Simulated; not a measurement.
# LiAg3 (Pm-3m): convergence test of the plane-wave cutoff, by script

How high a cutoff does LiAg3 (Pm-3m) need? The task is a convergence test of the plane-wave cutoff, for LiAg3 (Pm-3m).

Computed with an electronic-structure code, driven from Python. Level of theory: DFT PBEsol, plane waves, PAW.

## (1) The system

Symmetry: Pm-3m, No. 221, cubic system. Conventional cell: a = 4.045 Å, b = 4.045 Å, c = 4.045 Å, α = 90.00°, β = 90.00°, γ = 90.00°. Li (site symmetry m-3m) has 12 Ag at 2.86 Å as nearest neighbours. Ag (site symmetry 4/mmm) has 4 Li at 2.86 Å and 8 Ag at 2.86 Å as nearest neighbours.

No structure file is read: the coordinates are typed or built in the script.

## (2) The code

ecut_liag3.py reads:

```python
'''Convergence of LiAg3 with the plane-wave cutoff.'''

import dft as az
from ase import Atoms
import matplotlib.pyplot as plt

atoms = Atoms(
    ['Li', 'Ag', 'Ag', 'Ag'],
    scaled_positions=[
        [0.0, 0.0, 0.0],
        [0.0, 0.5, 0.5],
        [0.5, 0.0, 0.5],
        [0.5, 0.5, 0.0],
    ],
    cell=[
        [4.045128, 0.0, 0.0],
        [0.0, 4.045128, 0.0],
        [0.0, 0.0, 4.045128],
    ],
    pbc=True,
)
structure = az.Crystal.from_ase(atoms)

job = structure.calculation()
job = job.functional(az.Functional.PBESOL)
job = job.kpoints(6, center='gamma')
job = job.occupations('Fermi-Dirac', width=0.1)

rows = []
for value in [250, 350, 450, 550]:
    summary = job.basis(value).run(threads=1).report
    rows.append((value, summary['free_energy_ev'] / len(summary['lattice']['sites']), summary['n_iterations'], summary['n_pw']))

print(' cutoff (eV)   F/atom (eV)    iterations   plane waves')
for row in rows:
    print(f'{str(row[0]):>12s}  {row[1]:12.5f}  {row[2]:12d}  {row[3]:12d}')

# differences from the last row
for row in rows[:-1]:
    shift = 1000 * (row[1] - rows[-1][1])
    print(f'{row[0]}: {shift:+.2f} meV/atom' + ('  (within 5 meV)' if abs(shift) < 5 else ''))
plt.figure(figsize=(4.5, 3))
plt.plot([str(row[0]) for row in rows], [1000 * (row[1] - rows[-1][1]) for row in rows], 'o-')
plt.xlabel('cutoff (eV)')
plt.ylabel('F - F(last) (meV/atom)')
plt.tight_layout()
plt.savefig('ecut.png', dpi=100)
```

## (3) The calls as engine input

The engine receives this input (first run):

```yaml
crystal:
  lattice:
    - [4.045128, 0.0, 0.0]
    - [0.0, 4.045128, 0.0]
    - [0.0, 0.0, 4.045128]
  atoms:
    - { symbol: Li, position: [0.0, 0.0, 0.0] }
    - { symbol: Ag, position: [0.0, 0.5, 0.5] }
    - { symbol: Ag, position: [0.5, 0.0, 0.5] }
    - { symbol: Ag, position: [0.5, 0.5, 0.0] }
basis:
  ecutwfc: 250.0
kpoints:
  mp_grid:
    grid: [6, 6, 6]
    shift: [0.0, 0.0, 0.0]
hamiltonian:
  xc: pbesol
scf:
  occupations:
    method: fermi_dirac
    width: 0.1
```

## (4) Launch

Run with:

```
$ python ecut_liag3.py
```

What it wrote:

```text
DeckWarning: basis.ecutwfc = 250 eV is below the records' recommended 420 eV, and the density's cutoff is lower with it unless basis.ecutrho_ratio is high enough to keep the records' density cutoff: compare with a run at a higher cutoff
DeckWarning: basis.ecutwfc = 350 eV is below the records' recommended 420 eV, and the density's cutoff is lower with it unless basis.ecutrho_ratio is high enough to keep the records' density cutoff: compare with a run at a higher cutoff
 cutoff (eV)   F/atom (eV)    iterations   plane waves
         250   -5691.56137             7           619
         350   -5692.56073             6          1021
         450   -5692.56453             6          1365
         550   -5692.56502             6          1935
250: +1003.66 meV/atom
350: +4.29 meV/atom  (within 5 meV)
450: +0.50 meV/atom  (within 5 meV)
```

(Warnings from the package without file and line.)

Run time: 15 s. Hardware: 1 thread of Arm Neoverse N1, shared host; peak memory 0.45 GiB.

## (5) Inputs of later runs

The engine's inputs for the other runs:

Run 2, against run 1:

```diff
@@ -12 +12 @@
-  ecutwfc: 250.0
+  ecutwfc: 350.0
```

Run 3, against run 1:

```diff
@@ -12 +12 @@
-  ecutwfc: 250.0
+  ecutwfc: 450.0
```

Run 4, against run 1:

```diff
@@ -12 +12 @@
-  ecutwfc: 250.0
+  ecutwfc: 550.0
```

## (6) The runs side by side

The 4 runs, in the order started:

| run | cutoff (eV) | energy from run 4 (meV/atom) | SCF cycles | CPU time (s) |
| --- | --- | --- | --- | --- |
| 1 | 250 | 1003.66 | 7 | 1.9 |
| 2 | 350 | 4.29 | 6 | 2.6 |
| 3 | 450 | 0.50 | 6 | 3.5 |
| 4 | 550 | 0.00 | 6 | 4.2 |

Energies are free energies F = E - TS of the smeared occupations. 

## (7) Results

```
                              quantity           value
                         runs compared               4
       last run but one, from the last  +0.50 meV/atom
within 5 meV/atom of the last run from             350
```

In words: Runs 1, 2: each has a cutoff under the recommended one, so what rests on them isn't a property of the system. From 350 eV on it stays within 5 meV an atom of the value at 550 eV; the first row (250 eV) is off by 1003.7 meV and the last but one by 0.50 meV. The energy falls steadily, as expected when plane waves are added. The mesh is modest for a metal, so energies can be off by several to tens of meV an atom and pressures by half a GPa or more; differences at equal mesh fare better. The structure comes from a database of computed cells and needn't be a stable or known phase. Shifts are counted from the last row, which is itself no proven limit.
